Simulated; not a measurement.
# SbPt: stress in a strained cell

SbPt is deformed so: zz strain of -2 %. What stress and forces result, by LAPW, PAW and all-electron datasets made for the crystal?

Method: DFT LDA, scalar-relativistic.

## Step 1: The structure to begin with

It takes space group P6_3/mmc (No. 194, hexagonal). Conventional cell: a = 4.130 Å, b = 4.130 Å, c = 5.472 Å, α = 90.00°, β = 90.00°, γ = 120.00°. Around Sb (site symmetry -6m2) lie 6 Pt at 2.75 Å. Around Pt (site symmetry -3m) lie 2 Pt at 2.74 Å and 6 Sb at 2.75 Å.

Coordinates:

```xyz
4
Lattice="4.1300 0.0000 0.0000 -2.0650 3.5767 0.0000 0.0000 0.0000 5.4720" Properties=species:S:1:pos:R:3 pbc="T T T"
Sb    0.0000    2.3845    1.3680
Sb    2.0650    1.1922    4.1040
Pt    0.0000    0.0000    0.0000
Pt    0.0000    0.0000    2.7360
```

Atoms are numbered in the order of the input: Sb1, Sb2, Pt3, Pt4.

## Step 2: After the deformation

Space group P6_3/mmc before, P6_3/mmc after.

## Step 3: All-electron LAPW

Input file input.yaml:

```yaml
crystal:
  lattice:
    - [4.1299978706, 0.0, 0.0]
    - [-2.0649989353, 3.5766830735, 0.0]
    - [0.0, 0.0, 5.36256]
  atoms:
    - { symbol: Sb, position: [0.3333333333, 0.6666666667, 0.25] }
    - { symbol: Sb, position: [0.6666666667, 0.3333333333, 0.75] }
    - { symbol: Pt, position: [0.0, 0.0, 0.0] }
    - { symbol: Pt, position: [0.0, 0.0, 0.5] }
kpoints:
  mp_grid: { grid: [11, 11, 8] }
  band_path:
    path:
      - [0.0, 0.0, 0.0]
      - [0.5, 0.0, 0.0]
      - [0.3333333333, 0.3333333333, 0.0]
      - [0.0, 0.0, 0.0]
      - [0.0, 0.0, 0.5]
      - [0.5, 0.0, 0.5]
      - [0.3333333333, 0.3333333333, 0.5]
      - [0.0, 0.0, 0.5]
      - [0.5, 0.0, 0.5]
    npoints: 5
scf:
  occupations: { method: fermi_dirac, width: 0.08 }
hamiltonian:
  xc: lda
  pseudopotentials: { kind: all_electron, lapw: { basis_error: 0.0005 } }
output:
  forces: true
  stress: true
  eigenvalues: true
```

On the command line:

```bash
$ dft run input.yaml --threads 1 --pin off --max-ram 4096MiB --backend cpu --events-out ev --progress --plain --runs-dir out
```

The program printed, cut to the lines that bear on the results:

```text
LAPW: plane waves up to 9.081 Å⁻¹, error target 5.0e-4 eV per atom; small_component_spin mean_spin; Sb in spheres of 1.341 Å, 23 of its electrons in bands, Dirac shells []; Pt in spheres of 1.341 Å, 42 of its electrons in bands, Dirac shells []
[...]
Pseudopotentials: kind: all_electron
Pseudopotential: Sb, LAPW, valence charge 23, Koelling and Harmon's equation, gaussian nucleus
Pseudopotential: Pt, LAPW, valence charge 42, Koelling and Harmon's equation, gaussian nucleus
Functional definition: SPW92
[...]
Crystal: 4 atoms, lattice volume = 79.214 Å³
Basis set: ecut = 314.2102161663442 eV, 981 PW (Γ), exchange–correlation at level 2
Bands: 78, of which v1, the nominal top of the filled ones, is band 65 counted from 1 (64 counted from 0)
Symmetry: 24 space group operations
Space group: P63/mmc (ITA 194), of the structure as read, at distance tolerance 4.3e-5 Å
k-points: 80 of 968
[...]
SCF iter   1: F=—  HF=-1353800.580226 eV  |F-HF|=—  |Δ(HF+E_count)|=         —  Δρ=2.49e-2  dr2=2.88e-1  ethr=2.21e-4  ⟨swp⟩=2.9  Hψ=40024  notcnv=0
[...]
the basis was enlarged: its passes take 975.4 KiB over the memory plan, 1 of 1 planned eigensolver slots
[...]
SCF iter   7: F=-1353799.987286 eV  HF=-1353799.987286 eV  |F-HF|=8.61e-9  |Δ(HF+E_count)|=   1.55e-6  Δρ=8.42e-6  dr2=3.24e-8  ethr=6.24e-10  ⟨swp⟩=2.0  Hψ=17742  notcnv=0
[...]
NSCF: frozen V_eff on 41 k-points
SCF converged after 7 iterations
Free energy (F): -1353799.987286 eV
[...]
E sigma→0 (E₀):  -1353799.967921 eV
Entropy (-TS):   -0.038730 eV (-9.682 meV/atom)
Fermi energy:    21.047284 eV
[...]
--- Forces (eV/Å), atoms counted from 1 ---
  atom   1  Sb    -0.00000000    -0.00000000     0.00000000
  atom   2  Sb     0.00000000     0.00000000     0.00000000
  atom   3  Pt    -0.00000000     0.00000000     0.00000000
  atom   4  Pt    -0.00000000    -0.00000000     0.00000000
[...]
--- Stress (GPa, compression-positive) ---
        2.707631      -0.000000       0.000000
        0.000000       2.707631      -0.000000
        0.000000      -0.000000       4.881084
  P = ⅓ Tr σ = 3.4321 GPa (34.321 kbar)
--- Band table (eV; the first three rows and the last of 80) ---
[...]
```

Run time: 3.6 min. Hardware: 1 thread of Arm Neoverse V1, shared host; peak memory 1.3 GiB.

Result: pressure 3.43 GPa; no gap.

## Step 4: Frozen-core PAW

Input file input.yaml:

```yaml
crystal:
  lattice:
    - [4.1299978706, 0.0, 0.0]
    - [-2.0649989353, 3.5766830735, 0.0]
    - [0.0, 0.0, 5.36256]
  atoms:
    - { symbol: Sb, position: [0.3333333333, 0.6666666667, 0.25] }
    - { symbol: Sb, position: [0.6666666667, 0.3333333333, 0.75] }
    - { symbol: Pt, position: [0.0, 0.0, 0.0] }
    - { symbol: Pt, position: [0.0, 0.0, 0.5] }
kpoints:
  mp_grid: { grid: [11, 11, 8] }
scf:
  occupations: { method: fermi_dirac, width: 0.08 }
hamiltonian:
  xc: lda
  pseudopotentials: { kind: paw }
output:
  forces: true
  stress: true
  eigenvalues: true
  efg: { contact_densities: true }
```

On the command line:

```bash
$ dft run input.yaml --threads 1 --pin off --max-ram 4096MiB --backend cpu --events-out ev --progress --plain --runs-dir out
```

The program printed, cut to the lines that bear on the results:

```text
Sb, Pt: output.efg is read without spin–orbit coupling, which moves field gradients at and beside such atoms by some per cent and up to a factor of two; PAW files take it under magnetization.noncollinear and magnetization.spin_orbit
[...]
Pseudopotentials: kind: paw
Pseudopotential: Sb, paw, valence charge 15, recommended cutoff 420 eV (normal)
Pseudopotential: Pt, paw, valence charge 18, recommended cutoff 420 eV (normal)
[... 1 set-up line as earlier in the session ...]
[...]
Crystal: 4 atoms, lattice volume = 79.214 Å³
Basis set: ecut = 420 eV, 1553 PW (Γ)
Bands: 40, of which v1, the nominal top of the filled ones, is band 33 counted from 1 (32 counted from 0)
[... 2 set-up lines as earlier in the session ...]
k-points: 80 of 968
[...]
--- Stress (GPa, compression-positive) ---
        2.675310      -0.000000       0.000000
        0.000000       2.675310       0.000000
        0.000000       0.000000       4.855498
  P = ⅓ Tr σ = 3.4020 GPa (34.020 kbar)
--- PAW observables at the nuclei: V_zz in 10²¹ V/m², potentials from the cell's mean, atoms counted from 1 ---
  atom   1  Sb V_zz =    +1.970771   η = 0.0000   by run symmetry: allowed
            electrostatic potential = -8417.925059 V   contact ρ = 1344743.223258 e/Å³
  atom   2  Sb V_zz =    +1.970771   η = 0.0000   by run symmetry: allowed
            electrostatic potential = -8417.925059 V   contact ρ = 1344743.223258 e/Å³
  atom   3  Pt V_zz =    -8.666800   η = 0.0000   by run symmetry: allowed
            electrostatic potential = -16121.524607 V   contact ρ = 12038619.661232 e/Å³
  atom   4  Pt V_zz =    -8.666800   η = 0.0000   by run symmetry: allowed
            electrostatic potential = -16121.524607 V   contact ρ = 12038619.661232 e/Å³
--- Band table (eV; the first three rows and the last of 80) ---
[...]
```

Run time: 15 s. Hardware: 1 thread of Arm Neoverse V1, shared host; peak memory 0.51 GiB.

In short: pressure 3.40 GPa; no gap; Vzz Sb1 1.97 (η = 0.00), Pt3 -8.67 (η = 0.00) (10²¹ V/m²).

## Step 5: Datasets made for this crystal

Edit input.yaml of step 4 so:

```diff
@@ -16,3 +16,3 @@
   xc: lda
-  pseudopotentials: { kind: paw }
+  pseudopotentials: { kind: all_electron, datasets: crystal }
 output:
```

On the command line:

```bash
$ dft run input.yaml --threads 1 --pin off --max-ram 4096MiB --backend cpu --events-out ev --progress --plain --runs-dir out
```

The program printed:

```text
hamiltonian.pseudopotentials.datasets: crystal makes datasets for this crystal and solves the spheres of its atoms anew in each pass: cutoff 280.0 eV, the density's 1120.0 eV; for an error of 0.50 meV an atom under PBE, 2.0 meV for the cell; an energy difference from a run of another recipe may be off by several times the error for the cell, under r2SCAN by more, where some 0.1 meV an atom stays at smaller errors; Sb in spheres of 1.376 Å, 5 of its electrons in bands, 10 on its site; Pt in spheres of 1.339 Å, 10 of its electrons in bands, 8 on its site; only band paths and densities of states list, in semicore columns, the levels of the semicore shells that are solved separately: 4d of Sb, 5s of Pt, 5p of Pt
band count auto-derived: 21 (N_el = 30.0; filled up to band 15; 19 by the electrons, moments and atoms)
Sb, Pt: output.efg is read without spin–orbit coupling, which moves field gradients at and beside such atoms by some per cent and up to a factor of two; PAW files take it under magnetization.noncollinear and magnetization.spin_orbit
Engine: dft
[... 1 set-up line as earlier in the session ...]
Pseudopotential: Sb, paw, valence charge 15, recommended cutoff 280 eV (normal), Koelling and Harmon's equation, gaussian nucleus
Pseudopotential: Pt, paw, valence charge 18, recommended cutoff 280 eV (normal), Koelling and Harmon's equation, gaussian nucleus
[... 1 set-up line as earlier in the session ...]
  exchange = slater_x
  correlation = pw_c
Crystal: 4 atoms, lattice volume = 79.214 Å³
Basis set: ecut = 280 eV, 855 PW (Γ)
Bands: 21, of which v1, the nominal top of the filled ones, is band 15 counted from 1 (14 counted from 0)
[... 2 set-up lines as earlier in the session ...]
k-points: 80 of 968
Non-local potential: Sb, projectors of the file, l = 0: 1, l = 1: 1
Non-local potential: Pt, projectors of the file, l = 0: 1, l = 1: 1, l = 2: 2
PAW form: soft (Blöchl's): semilocal exchange-correlation on the pseudo side does not see the compensation charge
PAW one-centre angular grid: Sb, 110 points (default); XC on its mesh's 1863 points in the sphere
PAW one-centre angular grid: Pt, 590 points (default); XC on its mesh's 1807 points in the sphere
Initial density: superposition of atomic densities (neutral atoms: chi_scale 0, normalization atom)
Initial wavefunctions: pseudopotential atomic-orbital guess
Functional: x = slater, c = lda
iter 1 solved again at ethr=2.03e-2 eV; its pass at ethr=1.00e-1 eV (dr2=6.08e0 eV) is discarded
SCF iter   1: F=—  HF=-1353800.939805 eV  |F-HF|=—  |Δ(HF+E_count)|=         —  Δρ=7.27e-2  dr2=4.03e0  ethr=2.03e-2  ⟨swp⟩=3.1  Hψ=10745  notcnv=0
preconditioner: auto → Kerker (q_TF=auto, 2.321 Å⁻¹)  [metal: Δε(μ)=0.019 eV  Ē_g=8.218 eV  σ=0.080 eV  W_gap=0.06  n_scr=20 (ndim 8)  ℏωp=22.9 eV  f_vac=0.000  D(μ)=1.79/eV (n_scr^D=8)]
SCF iter   2: F=—  HF=-1353800.262384 eV  |F-HF|=—  |Δ(HF+E_count)|=   6.77e-1  Δρ=3.18e-2  dr2=7.09e-1  ethr=1.34e-2  ⟨swp⟩=2.7  Hψ=3419  notcnv=0
SCF iter   3: F=—  HF=-1353799.979458 eV  |F-HF|=—  |Δ(HF+E_count)|=   2.83e-1  Δρ=8.22e-3  dr2=9.55e-2  ethr=2.36e-3  ⟨swp⟩=3.2  Hψ=4090  notcnv=0
iter 4 solved again at ethr=1.47e-5 eV; its pass at ethr=3.18e-4 eV (dr2=4.41e-3 eV) is discarded
SCF iter   4: F=—  HF=-1353799.989624 eV  |F-HF|=—  |Δ(HF+E_count)|=   1.02e-2  Δρ=1.98e-3  dr2=4.25e-3  ethr=1.47e-5  ⟨swp⟩=2.1  Hψ=8334  notcnv=0  defer=1
SCF iter   5: F=—  HF=-1353799.988029 eV  |F-HF|=—  |Δ(HF+E_count)|=   1.60e-3  Δρ=9.75e-4  dr2=9.76e-4  ethr=1.42e-5  ⟨swp⟩=2.1  Hψ=2938  notcnv=0  defer=1
SCF iter   6: F=—  HF=-1353799.987625 eV  |F-HF|=—  |Δ(HF+E_count)|=   4.04e-4  Δρ=1.65e-4  dr2=2.51e-5  ethr=3.25e-6  ⟨swp⟩=3.0  Hψ=3221  notcnv=0
SCF iter   7: F=—  HF=-1353799.987621 eV  |F-HF|=—  |Δ(HF+E_count)|=   3.26e-6  Δρ=4.98e-5  dr2=2.57e-6  ethr=8.36e-8  ⟨swp⟩=3.0  Hψ=3158  notcnv=0
SCF iter   8: F=—  HF=-1353799.987622 eV  |F-HF|=—  |Δ(HF+E_count)|=   4.25e-7  Δρ=1.94e-5  dr2=4.10e-7  ethr=8.56e-9  ⟨swp⟩=2.4  Hψ=2964  notcnv=0
SCF iter   9: F=—  HF=-1353799.987622 eV  |F-HF|=—  |Δ(HF+E_count)|=   6.80e-8  Δρ=1.16e-5  dr2=1.40e-7  ethr=1.37e-9  ⟨swp⟩=3.0  Hψ=3694  notcnv=0
SCF iter  10: F=-1353799.987622 eV  HF=-1353799.987622 eV  |F-HF|=6.75e-9  |Δ(HF+E_count)|=   2.28e-8  Δρ=3.38e-6  dr2=1.13e-8  ethr=4.68e-10  ⟨swp⟩=2.0  Hψ=2929  notcnv=0
SCF 1 converged in 10 iterations: F = -1353799.987625 eV  dr2 = 1.13e-8
  Residual-converged pass: ⟨swp⟩=3.0  Hψ=4029  notcnv=0  max |occ|·‖R‖ = 6.6e-6 eV (tolerance 6.7e-6 eV)  dr2=1.04e-8  dr2_onsite=5.90e-9  max |Δocc| = 8.2e-10
SCF converged after 10 iterations
Free energy (F): -1353799.987625 eV
Harris-Foulkes:  -1353799.987625 eV  (|F-HF|=6.75e-9)
Internal energy: -1353799.948895 eV  (E = F + TS)
E sigma→0 (E₀):  -1353799.968260 eV
Entropy (-TS):   -0.038730 eV (-9.682 meV/atom)
Past the cutoff: the bands carry plane waves up to 1.75 times it, of which those up to 1.5 times it add -0.000348 eV an atom, each by itself; the spheres take 0.000304 eV an atom off the energy for waves past 1.75 times it
By the cutoff:   a pressure is off by up to 0.007 GPa (1.2 times the spheres' own share and the shells' term, over an atom's volume, and 0.004 GPa: a bound that held against runs at twice the plane waves)
Past the cutoffs: a stress includes 0.0018 GPa for waves and charges beyond them, in addition to the slope of what the spheres take
In the spheres:  the bands' charges fall short by 1.1e-6 e at most (sound up to 1e-3), those of shells solved beside the bands by 1.3e-6 e (sound up to 5e-4)
Fermi energy:    21.047269 eV
--- Per-component energies (eV) ---
  The terms above E_closure are by the made datasets' own strengths, without shells solved beside the bands.
--- Forces (eV/Å), atoms counted from 1 ---
  atom   1  Sb    -0.00000000    -0.00000000     0.00000000
  atom   2  Sb     0.00000000     0.00000000     0.00000000
  atom   3  Pt     0.00000000     0.00000000    -0.00000000
  atom   4  Pt     0.00000000     0.00000000     0.00000000
  max |Σ_I F_I| component: 1.62e-17 eV/Å
--- Stress (GPa, compression-positive) ---
        2.709410       0.000000       0.000000
       -0.000000       2.709410      -0.000000
        0.000000      -0.000000       4.881480
  P = ⅓ Tr σ = 3.4334 GPa (34.334 kbar)
  It holds what live shells' own plane waves past their cutoff add
--- PAW observables at the nuclei: V_zz in 10²¹ V/m², potentials from the cell's mean, atoms counted from 1 ---
  atom   1  Sb V_zz =    +2.110357   η = 0.0000   by run symmetry: allowed
            electrostatic potential = -8413.796347 V   contact ρ = 1344595.484650 e/Å³
  atom   2  Sb V_zz =    +2.110357   η = 0.0000   by run symmetry: allowed
            electrostatic potential = -8413.796347 V   contact ρ = 1344595.484650 e/Å³
  atom   3  Pt V_zz =    -8.713239   η = 0.0000   by run symmetry: allowed
            electrostatic potential = -16115.018881 V   contact ρ = 12031259.187836 e/Å³
  atom   4  Pt V_zz =    -8.713239   η = 0.0000   by run symmetry: allowed
            electrostatic potential = -16115.018881 V   contact ρ = 12031259.187836 e/Å³
--- Band table (eV; the first three rows and the last of 80) ---
  k-point 0: bands = ["7.8522", "12.0007", "13.9178", "14.7781", "14.7962", "14.7962", "16.3681", "16.3681", "17.3705", "17.3705", "18.9373", "18.9373", "20.8684", "20.8684", "22.0477", "23.3222", "23.4465", "24.6658", "24.6658"]
  k-point 1: bands = ["7.9393", "11.5260", "14.4470", "14.8679", "14.8679", "14.9095", "16.4284", "16.4284", "17.2329", "17.2329", "18.6808", "18.6808", "21.2085", "21.2085", "21.4815", "22.8206", "23.7753", "24.6003", "24.6003"]
  k-point 2: bands = ["8.1977", "10.6995", "15.0794", "15.0794", "15.2852", "15.3923", "16.6059", "16.6059", "16.8626", "16.8626", "18.1958", "18.1958", "20.5253", "21.7455", "21.9192", "21.9192", "24.3893", "24.3893", "24.5371"]
  k-point 79: bands = ["10.6334", "10.6334", "14.6810", "14.6810", "15.2084", "15.2084", "16.3097", "16.3097", "17.2009", "17.2009", "17.4812", "17.4812", "18.6718", "18.6718", "19.3910", "19.3910", "25.3527", "25.3527", "26.4254"]
```

Run time: 36 s. Hardware: 1 thread of Arm Neoverse V1, shared host; peak memory 0.85 GiB.

In short: pressure 3.43 GPa; no gap; Vzz Sb1 2.11 (η = 0.00), Pt3 -8.71 (η = 0.00) (10²¹ V/m²).

## Step 6: Side by side

Stress (GPa, compression positive):

| method | xx | yy | zz | yz | xz | xy |
| --- | --- | --- | --- | --- | --- | --- |
| LAPW | 2.71 | 2.71 | 4.88 | 0.00 | 0.00 | 0.00 |
| PAW | 2.68 | 2.68 | 4.86 | 0.00 | 0.00 | 0.00 |
| crystal datasets | 2.71 | 2.71 | 4.88 | 0.00 | 0.00 | 0.00 |

| method | pressure (GPa) | Vzz Sb1 (10²¹ V/m²) | Vzz Pt3 (10²¹ V/m²) | SCF cycles, by the record's count |
| --- | --- | --- | --- | --- |
| LAPW | 3.43 | – | – | 7 |
| PAW | 3.40 | 1.97 | -8.67 | 6 |
| crystal datasets | 3.43 | 2.11 | -8.71 | 10 |

## Step 7: Outcome

```
                                 quantity                                           value
                                 pressure  LAPW 3.43, PAW 3.40, crystal datasets 3.43 GPa
largest shear or deviatoric stress (LAPW)                                        1.45 GPa
```

In words: The largest part of the stress beyond the pressure is 1.45 GPa in size, in the zz component; the atoms are carried along and not relaxed. No run of the undeformed cell stands beside it, so pressure and stress hold what the given cell had before the change, as far as its symmetry allows. PAW: stress within 0.04 GPa of LAPW. Crystal datasets: stress within 0.01 GPa of LAPW. Spin-orbit coupling is left out, though the cell holds Pt; in elements this heavy it can shift bands and gaps by tenths of an eV.
